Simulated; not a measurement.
**Rb3Zn: energies, forces and stress near the listed structure**

A set of self-consistent runs on Rb3Zn under distortions that keep the symmetry, other functionals, to map its energy surface near the listed cell.

Method: DFT PBE, scalar-relativistic, plane waves, PAW.

## Step 1: Starting point

The structure is tetragonal, space group I4/mmm (No. 139). Conventional cell: a = 6.279 Å, b = 6.279 Å, c = 12.635 Å, α = 90.00°, β = 90.00°, γ = 90.00°. Around Rb (site symmetry -4m2) lie 8 Rb at 4.44 to 4.45 Å and 4 Zn at 4.45 Å. Rb (site symmetry 4/mmm) is surrounded by 4 Zn at 4.44 Å and 8 Rb at 4.45 Å. Zn (site symmetry 4/mmm) has 12 Rb at 4.44 to 4.45 Å as nearest neighbours.

As a file:

```xyz
4
Lattice="-3.1397 3.1397 6.3175 3.1397 -3.1397 6.3175 3.1397 3.1397 -6.3175" Properties=species:S:1:pos:R:3 pbc="T T T"
Rb    0.0000    3.1397    3.1588
Rb    3.1397    0.0000    3.1588
Rb    0.0000    0.0000    6.3175
Zn    0.0000    0.0000    0.0000
```

The structure comes from the Materials Project (structure only).

## Step 2: A change within the space group

Against the listed cell: strain xx, yy, zz, yz, xz, xy = -3.1, -3.1, -1.6, +0.0, +0.0, +0.0 %.

Input file input.yaml:

```yaml
crystal:
  lattice:
    - [-3.042891419, 3.042891419, 6.217528421]
    - [3.042891419, -3.042891419, 6.217528421]
    - [3.042891419, 3.042891419, -6.217528421]
  atoms:
    - { symbol: Rb, position: [0.75, 0.25, 0.5] }
    - { symbol: Rb, position: [0.25, 0.75, 0.5] }
    - { symbol: Rb, position: [0.5, 0.5, 0.0] }
    - { symbol: Zn, position: [0.0, 0.0, 0.0] }
basis:
  ecutwfc: 420
kpoints:
  mp_grid: { grid: [10, 10, 10] }
hamiltonian:
  xc: pbe
scf:
  occupations: { method: gaussian, width: 0.1 }
output:
  forces: true
  stress: true
  eigenvalues: true
  populations: true
```

On the command line:

```console
> dft run input.yaml --threads 1 --pin off --max-ram 1331MiB --backend cpu --events-out ev --progress --plain --runs-dir out
```

Output:

```text
Warning: RAYON_NUM_THREADS=1 ignored (pool sized by the plan → 1); use --threads N
Engine: dft, x86_64-unknown-linux-gnu
Pseudopotentials: kind: paw
Pseudopotential: Rb, paw, valence charge 9, recommended cutoff 420 eV (normal), Rb.paw
Pseudopotential: Zn, paw, valence charge 12, recommended cutoff 420 eV (normal), Zn.paw
Functional definition: PBE
  parameter kappa = 0.804
  parameter beta = 0.06672455060314922
  exchange = pbe_x(kappa = kappa, mu = beta*pi^2/3)
  correlation = pbe_c(beta = beta)
Crystal: 4 atoms, lattice volume = 230.277 Å³
Basis set: ecut = 420 eV, 4469 PW (Γ), exchange–correlation on 108×108×108 points (8 copies of the dense FFT grid, shifted against one another)
Bands: 24, of which v1, the nominal top of the filled ones, is band 20 counted from 1 (19 counted from 0)
Symmetry: 16 space group operations
Space group: I4/mmm (ITA 139), of the structure as read, at distance tolerance 6.1e-5 Å
k-points: 102 of 1000
Non-local potential: Rb, projectors of the file, l = 0: 3, l = 1: 2, l = 2: 2
Non-local potential: Zn, projectors of the file, l = 0: 2, l = 1: 2, l = 2: 3, l = 3: 1
PAW form: soft (Blöchl's): semilocal exchange-correlation on the pseudo side does not see the compensation charge
PAW one-centre angular grid: Rb, 110 points (default); XC on 64 Gauss nodes
PAW one-centre angular grid: Zn, 590 points (default); XC on 64 Gauss nodes
Initial density: superposition of atomic densities (neutral atoms: chi_scale 0, normalization atom), corrected by the library's trained network
Initial wavefunctions: pseudopotential atomic-orbital guess
Functional: x = pbe(κ = 0.804, μ = 0.2195149727645171), c = pbe(β = 0.06672455060314922)
SCF iter   1: F=—  HF=-13120.361399 eV  |F-HF|=—  |Δ(HF+E_count)|=         —  Δρ=9.42e-4  dr2=4.22e-3  ethr=1.77e-3  ⟨swp⟩=6.3  Hψ=11106  notcnv=0
preconditioner: auto → Kerker (q_TF=auto, 2.029 Å⁻¹)  [metal: Δε(μ)=0.044 eV  Ē_g=10.644 eV  σ=0.100 eV  W_gap=0.25  n_scr=32 (ndim 8)  ℏωp=14.1 eV  f_vac=0.000  D(μ)=2.75/eV (n_scr^D=14)]
SCF iter   2: F=—  HF=-13120.361463 eV  |F-HF|=—  |Δ(HF+E_count)|=   6.40e-5  Δρ=7.78e-4  dr2=2.64e-3  ethr=1.08e-5  ⟨swp⟩=2.0  Hψ=4985  notcnv=0
SCF iter   3: F=—  HF=-13120.362225 eV  |F-HF|=—  |Δ(HF+E_count)|=   7.62e-4  Δρ=7.68e-4  dr2=1.32e-3  ethr=6.77e-6  ⟨swp⟩=2.0  Hψ=3204  notcnv=0
SCF iter   4: F=—  HF=-13120.361766 eV  |F-HF|=—  |Δ(HF+E_count)|=   4.59e-4  Δρ=3.08e-4  dr2=2.26e-4  ethr=3.37e-6  ⟨swp⟩=2.0  Hψ=3204  notcnv=0
SCF iter   5: F=—  HF=-13120.361766 eV  |F-HF|=—  |Δ(HF+E_count)|=   3.05e-7  Δρ=9.45e-5  dr2=6.96e-5  ethr=5.81e-7  ⟨swp⟩=2.0  Hψ=2703  notcnv=0
SCF iter   6: F=—  HF=-13120.361736 eV  |F-HF|=—  |Δ(HF+E_count)|=   2.96e-5  Δρ=4.61e-5  dr2=6.50e-6  ethr=1.78e-7  ⟨swp⟩=2.0  Hψ=2712  notcnv=0
SCF iter   7: F=—  HF=-13120.361735 eV  |F-HF|=—  |Δ(HF+E_count)|=   1.56e-6  Δρ=1.46e-5  dr2=9.79e-7  ethr=1.67e-8  ⟨swp⟩=2.0  Hψ=3212  notcnv=0
SCF iter   8: F=-13120.361734 eV  HF=-13120.361734 eV  |F-HF|=2.39e-8  |Δ(HF+E_count)|=   2.24e-7  Δρ=5.14e-6  dr2=6.81e-8  ethr=2.56e-10  ⟨swp⟩=5.5  Hψ=13576  notcnv=0
SCF 1 converged in 8 iterations: F = -13120.361734 eV  dr2 = 6.81e-8
SCF converged after 8 iterations
Free energy (F): -13120.361734 eV
Harris-Foulkes:  -13120.361734 eV  (|F-HF|=2.39e-8)
Internal energy: -13120.348023 eV  (E = F + TS)
E sigma→0 (E₀):  -13120.354879 eV
Entropy (-TS):   -0.013712 eV (-3.428 meV/atom)
Fermi energy:    3.522830 eV
--- Per-component energies (eV) ---
  E_band       = -349.264750
  E_kinetic    = 702.775191
  E_local      = -4147.944235  (includes V_loc(G=0)·N_el)
  E_nonlocal   = 1133.621635
  E_hartree    = 1462.024363
  E_xc         = -524.450701
  E_vxc        = -456.420185  (∫ρ·V_xc dr)
  E_paw        = -9680.378692  (= ΣΔE_a)
  E_vpaw       = -505.346216  (= ΣTr[D̂ρ^β])
  E_aug_tail   = -0.000361  (compensation charges beyond the density's cutoff)
  E_ewald      = -2065.995222
  E_smearing   = -0.013712  (= −TS)
  E_closure    = -0.000000  (closes the sum)
  Σ components = -13120.361734   (vs F -13120.361734, Δ=0.00e0)
--- Forces (eV/Å), atoms counted from 1 ---
  atom   1  Rb     0.00000000     0.00000000     0.00000000
  atom   2  Rb     0.00000000     0.00000000     0.00000000
  atom   3  Rb     0.00000000     0.00000000    -0.00000000
  atom   4  Zn     0.00000000     0.00000000     0.00000000
  max |Σ_I F_I| component: 1.39e-17 eV/Å
--- Stress (GPa, compression-positive) ---
        0.415902      -0.000000       0.000000
       -0.000000       0.415902      -0.000000
        0.000000      -0.000000       0.267374
  P = ⅓ Tr σ = 0.3664 GPa (3.664 kbar)
--- Band table (eV; the first three rows and the last of 102) ---
  k-point 0: bands = ["-25.3457", "-25.3173", "-25.3057", "-9.5940", "-9.5334", "-9.5334", "-9.4359", "-9.4359", "-9.3796", "-9.3226", "-9.3127", "-9.3127", "-3.6078", "-3.6059", "-3.6028", "-3.6028", "-3.6013", "-0.4452", "3.0072", "3.9327", "4.4569", "4.4569", "5.1458", "5.2113"]
  k-point 1: bands = ["-25.3446", "-25.3173", "-25.3067", "-9.5996", "-9.5260", "-9.5129", "-9.4500", "-9.4389", "-9.3693", "-9.3337", "-9.3249", "-9.3097", "-3.6076", "-3.6056", "-3.6030", "-3.6028", "-3.6010", "-0.3833", "2.9588", "3.9344", "4.2355", "4.3438", "5.2283", "5.5447"]
  k-point 2: bands = ["-25.3419", "-25.3172", "-25.3095", "-9.6138", "-9.5054", "-9.4766", "-9.4588", "-9.4535", "-9.3811", "-9.3514", "-9.3329", "-9.3033", "-3.6074", "-3.6048", "-3.6034", "-3.6028", "-3.6003", "-0.2237", "2.7856", "3.9415", "4.1473", "4.2477", "5.1411", "5.2737"]
  k-point 101: bands = ["-25.3350", "-25.3280", "-25.3057", "-9.5723", "-9.5723", "-9.4928", "-9.4369", "-9.3748", "-9.3748", "-9.3744", "-9.3336", "-9.3336", "-3.6077", "-3.6071", "-3.6035", "-3.6035", "-3.6013", "-0.1105", "2.0606", "3.7530", "4.7146", "4.7146", "4.7577", "5.6956"]
--- Löwdin populations: 4 sites ---
  site symbol       q [e]
     0     Rb      8.9617
     1     Rb      8.9617
     2     Rb      8.9065
     3     Zn     11.8145
  spilling = 0.009117 (of n_electrons = 39.000000)
```

Wall time 74 s (1 thread of an x86-64 CPU, shared host); peak memory 0.74 GiB.

Site by site:

```tsv
atom	Löwdin electrons
Rb1	8.96
Rb2	8.96
Rb3	8.91
Zn4	11.81
```

The Löwdin counts miss 0.36 of the 39 electrons, which the atomic orbitals do not span, so they are no charges.

## Step 3: Functional and cell changed: LDA

What differs from the listed cell: strain xx, yy, zz, yz, xz, xy = +1.2, +1.2, +1.2, +0.0, +0.0, +0.0 %.

input.yaml, as its differences from that of step 2:

```diff
@@ -2,5 +2,5 @@
   lattice:
-    - [-3.042891419, 3.042891419, 6.217528421]
-    - [3.042891419, -3.042891419, 6.217528421]
-    - [3.042891419, 3.042891419, -6.217528421]
+    - [-3.1758572058, 3.1758572058, 6.3903130032]
+    - [3.1758572058, -3.1758572058, 6.3903130032]
+    - [3.1758572058, 3.1758572058, -6.3903130032]
   atoms:
@@ -15,3 +15,3 @@
 hamiltonian:
-  xc: pbe
+  xc: lda
 scf:
```

On the command line:

```console
> dft run input.yaml --threads 1 --pin off --max-ram 1331MiB --backend cpu --events-out ev --progress --plain --runs-dir out
```

Output:

```text
Warning: RAYON_NUM_THREADS=1 ignored (pool sized by the plan → 1); use --threads N
[... 4 set-up lines as earlier in the session ...]
Functional definition: SPW92
  exchange = slater_x
  correlation = pw_c
Crystal: 4 atoms, lattice volume = 257.813 Å³
Basis set: ecut = 420 eV, 4973 PW (Γ)
Bands: 24, of which v1, the nominal top of the filled ones, is band 20 counted from 1 (19 counted from 0)
[... 1 set-up line as earlier in the session ...]
Space group: I4/mmm (ITA 139), of the structure as read, at distance tolerance 6.4e-5 Å
k-points: 102 of 1000
[... 3 set-up lines as earlier in the session ...]
PAW frozen core: Rb, regenerated for the run's functional, and the local potential with it (the file was generated under x = pbe(κ = 0.804, μ = 0.2195149727645171), c = pbe(β = 0.06672455060314922))
PAW frozen core: Zn, regenerated for the run's functional, and the local potential with it (the file was generated under x = pbe(κ = 0.804, μ = 0.2195149727645171), c = pbe(β = 0.06672455060314922))
[... 4 set-up lines as earlier in the session ...]
Functional: x = slater, c = lda
SCF iter   1: F=—  HF=-12757.419930 eV  |F-HF|=—  |Δ(HF+E_count)|=         —  Δρ=3.14e-3  dr2=1.79e-2  ethr=1.77e-3  ⟨swp⟩=6.2  Hψ=11105  notcnv=0
preconditioner: auto → Kerker (q_TF=auto, 1.992 Å⁻¹)  [metal: Δε(μ)=0.025 eV  Ē_g=10.612 eV  σ=0.100 eV  W_gap=0.14  n_scr=36 (ndim 8)  ℏωp=13.3 eV  f_vac=0.000  D(μ)=2.52/eV (n_scr^D=10)]
SCF iter   2: F=—  HF=-12757.416599 eV  |F-HF|=—  |Δ(HF+E_count)|=   3.33e-3  Δρ=1.83e-3  dr2=7.95e-3  ethr=4.59e-5  ⟨swp⟩=2.5  Hψ=5000  notcnv=0
SCF iter   3: F=—  HF=-12757.417175 eV  |F-HF|=—  |Δ(HF+E_count)|=   5.76e-4  Δρ=9.28e-4  dr2=2.30e-3  ethr=2.04e-5  ⟨swp⟩=2.1  Hψ=3197  notcnv=0
SCF iter   4: F=—  HF=-12757.416455 eV  |F-HF|=—  |Δ(HF+E_count)|=   7.19e-4  Δρ=3.46e-4  dr2=9.16e-4  ethr=5.90e-6  ⟨swp⟩=2.0  Hψ=3052  notcnv=0
SCF iter   5: F=—  HF=-12757.416419 eV  |F-HF|=—  |Δ(HF+E_count)|=   3.63e-5  Δρ=2.01e-4  dr2=1.39e-4  ethr=2.35e-6  ⟨swp⟩=2.0  Hψ=2686  notcnv=0
SCF iter   6: F=—  HF=-12757.416393 eV  |F-HF|=—  |Δ(HF+E_count)|=   2.66e-5  Δρ=9.43e-5  dr2=3.43e-5  ethr=3.57e-7  ⟨swp⟩=2.0  Hψ=2654  notcnv=0
SCF iter   7: F=—  HF=-12757.416303 eV  |F-HF|=—  |Δ(HF+E_count)|=   8.97e-5  Δρ=1.79e-5  dr2=2.42e-6  ethr=8.80e-8  ⟨swp⟩=2.2  Hψ=4016  notcnv=0
SCF iter   8: F=—  HF=-12757.416302 eV  |F-HF|=—  |Δ(HF+E_count)|=   3.79e-7  Δρ=1.09e-5  dr2=6.76e-7  ethr=6.20e-9  ⟨swp⟩=2.0  Hψ=2682  notcnv=0
SCF iter   9: F=-12757.416302 eV  HF=-12757.416302 eV  |F-HF|=2.49e-8  |Δ(HF+E_count)|=   2.20e-7  Δρ=2.09e-6  dr2=4.03e-8  ethr=2.56e-10  ⟨swp⟩=4.7  Hψ=12978  notcnv=0
SCF 1 converged in 9 iterations: F = -12757.416302 eV  dr2 = 4.03e-8
SCF converged after 9 iterations
Free energy (F): -12757.416302 eV
Harris-Foulkes:  -12757.416302 eV  (|F-HF|=2.49e-8)
Internal energy: -12757.403761 eV  (E = F + TS)
E sigma→0 (E₀):  -12757.410032 eV
Entropy (-TS):   -0.012541 eV (-3.135 meV/atom)
Fermi energy:    2.632888 eV
--- Per-component energies (eV) ---
  E_band       = -383.287878
  E_kinetic    = 702.247213
  E_local      = -4294.503777  (includes V_loc(G=0)·N_el)
  E_nonlocal   = 1149.532113
  E_hartree    = 1514.303041
  E_xc         = -515.713538
  E_vxc        = -453.385426  (∫ρ·V_xc dr)
  E_paw        = -9325.937830  (= ΣΔE_a)
  E_vpaw       = -515.787575  (= ΣTr[D̂ρ^β])
  E_aug_tail   = -0.000355  (compensation charges beyond the density's cutoff)
  E_ewald      = -1989.701548
  E_core_change = 2.370919  (= ΣΔE_core)
  E_smearing   = -0.012541  (= −TS)
  E_closure    = -0.000000  (closes the sum)
  Σ components = -12757.416302   (vs F -12757.416302, Δ=0.00e0)
--- Forces (eV/Å), atoms counted from 1 ---
  atom   1  Rb    -0.00000000     0.00000000     0.00000000
  atom   2  Rb     0.00000000     0.00000000     0.00000000
  atom   3  Rb     0.00000000     0.00000000    -0.00000000
  atom   4  Zn     0.00000000     0.00000000     0.00000000
  max |Σ_I F_I| component: 6.25e-17 eV/Å
--- Stress (GPa, compression-positive) ---
       -0.731293      -0.000000      -0.000000
       -0.000000      -0.731293      -0.000000
       -0.000000       0.000000      -0.788409
  P = ⅓ Tr σ = -0.7503 GPa (-7.503 kbar)
--- Band table (eV; the first three rows and the last of 102) ---
  k-point 0: bands = ["-26.1902", "-26.1604", "-26.1502", "-10.3804", "-10.3230", "-10.3230", "-10.2743", "-10.2743", "-10.2184", "-10.1773", "-10.1681", "-10.1681", "-4.5791", "-4.5779", "-4.5779", "-4.5777", "-4.5769", "-1.2030", "1.9905", "3.1817", "3.5665", "3.5665", "4.1129", "4.2543"]
  k-point 1: bands = ["-26.1899", "-26.1600", "-26.1508", "-10.3833", "-10.3187", "-10.3085", "-10.2829", "-10.2757", "-10.2121", "-10.1832", "-10.1790", "-10.1664", "-4.5790", "-4.5780", "-4.5779", "-4.5775", "-4.5767", "-1.1534", "1.9430", "3.1688", "3.3980", "3.4603", "4.2690", "4.4775"]
  k-point 2: bands = ["-26.1891", "-26.1592", "-26.1524", "-10.3915", "-10.3057", "-10.3006", "-10.2814", "-10.2703", "-10.2202", "-10.1995", "-10.1848", "-10.1626", "-4.5790", "-4.5782", "-4.5779", "-4.5770", "-4.5763", "-1.0264", "1.8169", "3.1437", "3.2721", "3.4248", "4.0561", "4.3050"]
  k-point 101: bands = ["-26.1873", "-26.1632", "-26.1502", "-10.3589", "-10.3589", "-10.3097", "-10.2565", "-10.2236", "-10.2236", "-10.2148", "-10.1822", "-10.1822", "-4.5791", "-4.5784", "-4.5782", "-4.5782", "-4.5768", "-0.9330", "1.2536", "2.8333", "3.7315", "3.7315", "3.8422", "4.8138"]
--- Löwdin populations: 4 sites ---
  site symbol       q [e]
     0     Rb      8.9670
     1     Rb      8.9670
     2     Rb      8.9191
     3     Zn     11.8598
  spilling = 0.007360 (of n_electrons = 39.000000)
```

It took 81 s on 1 thread of an x86-64 CPU, shared host; peak memory 0.74 GiB.

Site by site:

```tsv
atom	Löwdin electrons
Rb1	8.97
Rb2	8.97
Rb3	8.92
Zn4	11.86
```

The Löwdin counts miss 0.29 of the 39 electrons, which the atomic orbitals do not span, so they are no charges.

## Step 4: A distortion that keeps the symmetry

Against the listed cell: strain xx, yy, zz, yz, xz, xy = +6.6, +6.6, +0.6, +0.0, +0.0, +0.0 %.

Input file input.yaml:

```yaml
crystal:
  lattice:
    - [-3.3473155674, 3.3473155674, 6.3562614896]
    - [3.3473155674, -3.3473155674, 6.3562614896]
    - [3.3473155674, 3.3473155674, -6.3562614896]
  atoms:
    - { symbol: Rb, position: [0.75, 0.25, 0.5] }
    - { symbol: Rb, position: [0.25, 0.75, 0.5] }
    - { symbol: Rb, position: [0.5, 0.5, 0.0] }
    - { symbol: Zn, position: [0.0, 0.0, 0.0] }
basis:
  ecutwfc: 420
kpoints:
  mp_grid: { grid: [10, 10, 10] }
hamiltonian:
  xc: pbe
scf:
  occupations: { method: gaussian, width: 0.1 }
output:
  forces: true
  stress: true
  eigenvalues: true
```

On the command line:

```console
> dft run input.yaml --threads 1 --pin off --max-ram 1331MiB --backend cpu --events-out ev --progress --plain --runs-dir out
```

Output:

```text
Warning: RAYON_NUM_THREADS=1 ignored (pool sized by the plan → 1); use --threads N
[... 9 set-up lines as earlier in the session ...]
Crystal: 4 atoms, lattice volume = 284.875 Å³
Basis set: ecut = 420 eV, 5549 PW (Γ), exchange–correlation on 108×108×108 points (8 copies of the dense FFT grid, shifted against one another)
Bands: 24, of which v1, the nominal top of the filled ones, is band 20 counted from 1 (19 counted from 0)
[... 1 set-up line as earlier in the session ...]
Space group: I4/mmm (ITA 139), of the structure as read, at distance tolerance 6.6e-5 Å
k-points: 102 of 1000
[... 8 set-up lines as earlier in the session ...]
SCF iter   1: F=—  HF=-13120.353819 eV  |F-HF|=—  |Δ(HF+E_count)|=         —  Δρ=9.91e-4  dr2=6.37e-3  ethr=1.77e-3  ⟨swp⟩=6.6  Hψ=11156  notcnv=0
preconditioner: auto → Kerker (q_TF=auto, 1.959 Å⁻¹)  [metal: Δε(μ)=0.007 eV  Ē_g=6.397 eV  σ=0.100 eV  W_gap=0.04  n_scr=34 (ndim 8)  ℏωp=8.5 eV  f_vac=0.000  D(μ)=2.70/eV (n_scr^D=10)]
SCF iter   2: F=—  HF=-13120.354906 eV  |F-HF|=—  |Δ(HF+E_count)|=   1.09e-3  Δρ=8.01e-4  dr2=3.79e-3  ethr=1.63e-5  ⟨swp⟩=2.0  Hψ=4832  notcnv=0  defer=1
SCF iter   3: F=—  HF=-13120.356035 eV  |F-HF|=—  |Δ(HF+E_count)|=   1.13e-3  Δρ=5.30e-4  dr2=2.04e-3  ethr=9.71e-6  ⟨swp⟩=2.0  Hψ=3168  notcnv=0  defer=2
SCF iter   4: F=—  HF=-13120.356239 eV  |F-HF|=—  |Δ(HF+E_count)|=   2.04e-4  Δρ=2.01e-4  dr2=2.38e-4  ethr=5.24e-6  ⟨swp⟩=2.0  Hψ=3212  notcnv=0  defer=1
SCF iter   5: F=—  HF=-13120.356247 eV  |F-HF|=—  |Δ(HF+E_count)|=   8.19e-6  Δρ=5.38e-5  dr2=2.58e-5  ethr=6.11e-7  ⟨swp⟩=2.0  Hψ=2705  notcnv=0  defer=1
SCF iter   6: F=—  HF=-13120.356169 eV  |F-HF|=—  |Δ(HF+E_count)|=   7.78e-5  Δρ=2.48e-5  dr2=4.53e-6  ethr=6.61e-8  ⟨swp⟩=2.1  Hψ=2794  notcnv=0  defer=1
SCF iter   7: F=—  HF=-13120.356169 eV  |F-HF|=—  |Δ(HF+E_count)|=   8.46e-7  Δρ=6.81e-6  dr2=6.27e-7  ethr=1.16e-8  ⟨swp⟩=2.0  Hψ=3242  notcnv=0  defer=1
SCF iter   8: F=-13120.356168 eV  HF=-13120.356168 eV  |F-HF|=3.29e-8  |Δ(HF+E_count)|=   1.51e-7  Δρ=3.47e-6  dr2=9.08e-8  ethr=2.56e-10  ⟨swp⟩=5.6  Hψ=12717  notcnv=0
SCF 1 converged in 8 iterations: F = -13120.356168 eV  dr2 = 9.08e-8
SCF converged after 8 iterations
Free energy (F): -13120.356168 eV
Harris-Foulkes:  -13120.356168 eV  (|F-HF|=3.29e-8)
Internal energy: -13120.342636 eV  (E = F + TS)
E sigma→0 (E₀):  -13120.349402 eV
Entropy (-TS):   -0.013533 eV (-3.383 meV/atom)
Fermi energy:    2.431621 eV
--- Per-component energies (eV) ---
  E_band       = -392.977257
  E_kinetic    = 700.849016
  E_local      = -4385.731665  (includes V_loc(G=0)·N_el)
  E_nonlocal   = 1133.416882
  E_hartree    = 1559.291379
  E_xc         = -523.072979
  E_vxc        = -454.522667  (∫ρ·V_xc dr)
  E_paw        = -9680.473494  (= ΣΔE_a)
  E_vpaw       = -505.576681  (= ΣTr[D̂ρ^β])
  E_aug_tail   = -0.000370  (compensation charges beyond the density's cutoff)
  E_ewald      = -1924.621405
  E_smearing   = -0.013533  (= −TS)
  E_closure    = 0.000000  (closes the sum)
  Σ components = -13120.356168   (vs F -13120.356168, Δ=0.00e0)
--- Forces (eV/Å), atoms counted from 1 ---
  atom   1  Rb     0.00000000    -0.00000000     0.00000000
  atom   2  Rb    -0.00000000    -0.00000000     0.00000000
  atom   3  Rb    -0.00000000     0.00000000     0.00000000
  atom   4  Zn    -0.00000000     0.00000000     0.00000000
  max |Σ_I F_I| component: 5.20e-17 eV/Å
--- Stress (GPa, compression-positive) ---
       -0.303357       0.000000       0.000000
        0.000000      -0.303357      -0.000000
        0.000000      -0.000000      -0.267598
  P = ⅓ Tr σ = -0.2914 GPa (-2.914 kbar)
--- Band table (eV; the first three rows and the last of 102) ---
  k-point 0: bands = ["-26.5491", "-26.4722", "-26.4664", "-10.6945", "-10.6375", "-10.6375", "-10.6032", "-10.6032", "-10.5459", "-10.5254", "-10.5119", "-10.5119", "-4.6901", "-4.6901", "-4.6900", "-4.6895", "-4.6887", "-1.2372", "1.8247", "3.0512", "3.3111", "3.3111", "3.8432", "4.1428"]
  k-point 1: bands = ["-26.5490", "-26.4720", "-26.4667", "-10.6952", "-10.6409", "-10.6376", "-10.6018", "-10.5945", "-10.5435", "-10.5263", "-10.5214", "-10.5112", "-4.6902", "-4.6901", "-4.6900", "-4.6894", "-4.6886", "-1.1978", "1.7645", "3.0236", "3.2115", "3.2360", "4.1219", "4.1497"]
  k-point 2: bands = ["-26.5489", "-26.4713", "-26.4675", "-10.6974", "-10.6490", "-10.6375", "-10.5968", "-10.5718", "-10.5464", "-10.5375", "-10.5295", "-10.5097", "-4.6903", "-4.6901", "-4.6900", "-4.6891", "-4.6884", "-1.0964", "1.6393", "2.9654", "3.0325", "3.3006", "3.7646", "4.1716"]
  k-point 101: bands = ["-26.5485", "-26.4727", "-26.4664", "-10.6665", "-10.6665", "-10.6593", "-10.5672", "-10.5661", "-10.5661", "-10.5422", "-10.5198", "-10.5198", "-4.6903", "-4.6903", "-4.6900", "-4.6899", "-4.6887", "-0.9970", "1.2089", "2.5787", "3.3618", "3.3618", "3.5475", "4.6670"]
```

It took 69 s on 1 thread of an x86-64 CPU, shared host; peak memory 0.84 GiB.

## Step 5: Summary of results

| step | case | energy (meV/atom) | pressure (GPa) | largest force (eV/Å) | gap on the mesh (eV) |
| --- | --- | --- | --- | --- | --- |
| 2 | a change within the space group | +0.0 | 0.4 | 0.00 | 0.00 |
| 3 | functional and cell changed: LDA | n/a | -0.8 | 0.00 | 0.00 |
| 4 | a distortion that keeps the symmetry | +1.4 | -0.3 | 0.00 | 0.00 |

Energies are counted from step 2, with the smearing taken to zero. Other atoms or functionals have another zero of energy (n/a). A gap of 0.00 means none on the mesh at this level.

**Reading.** The distorted cells of the listed formula and level show no gap on the mesh.
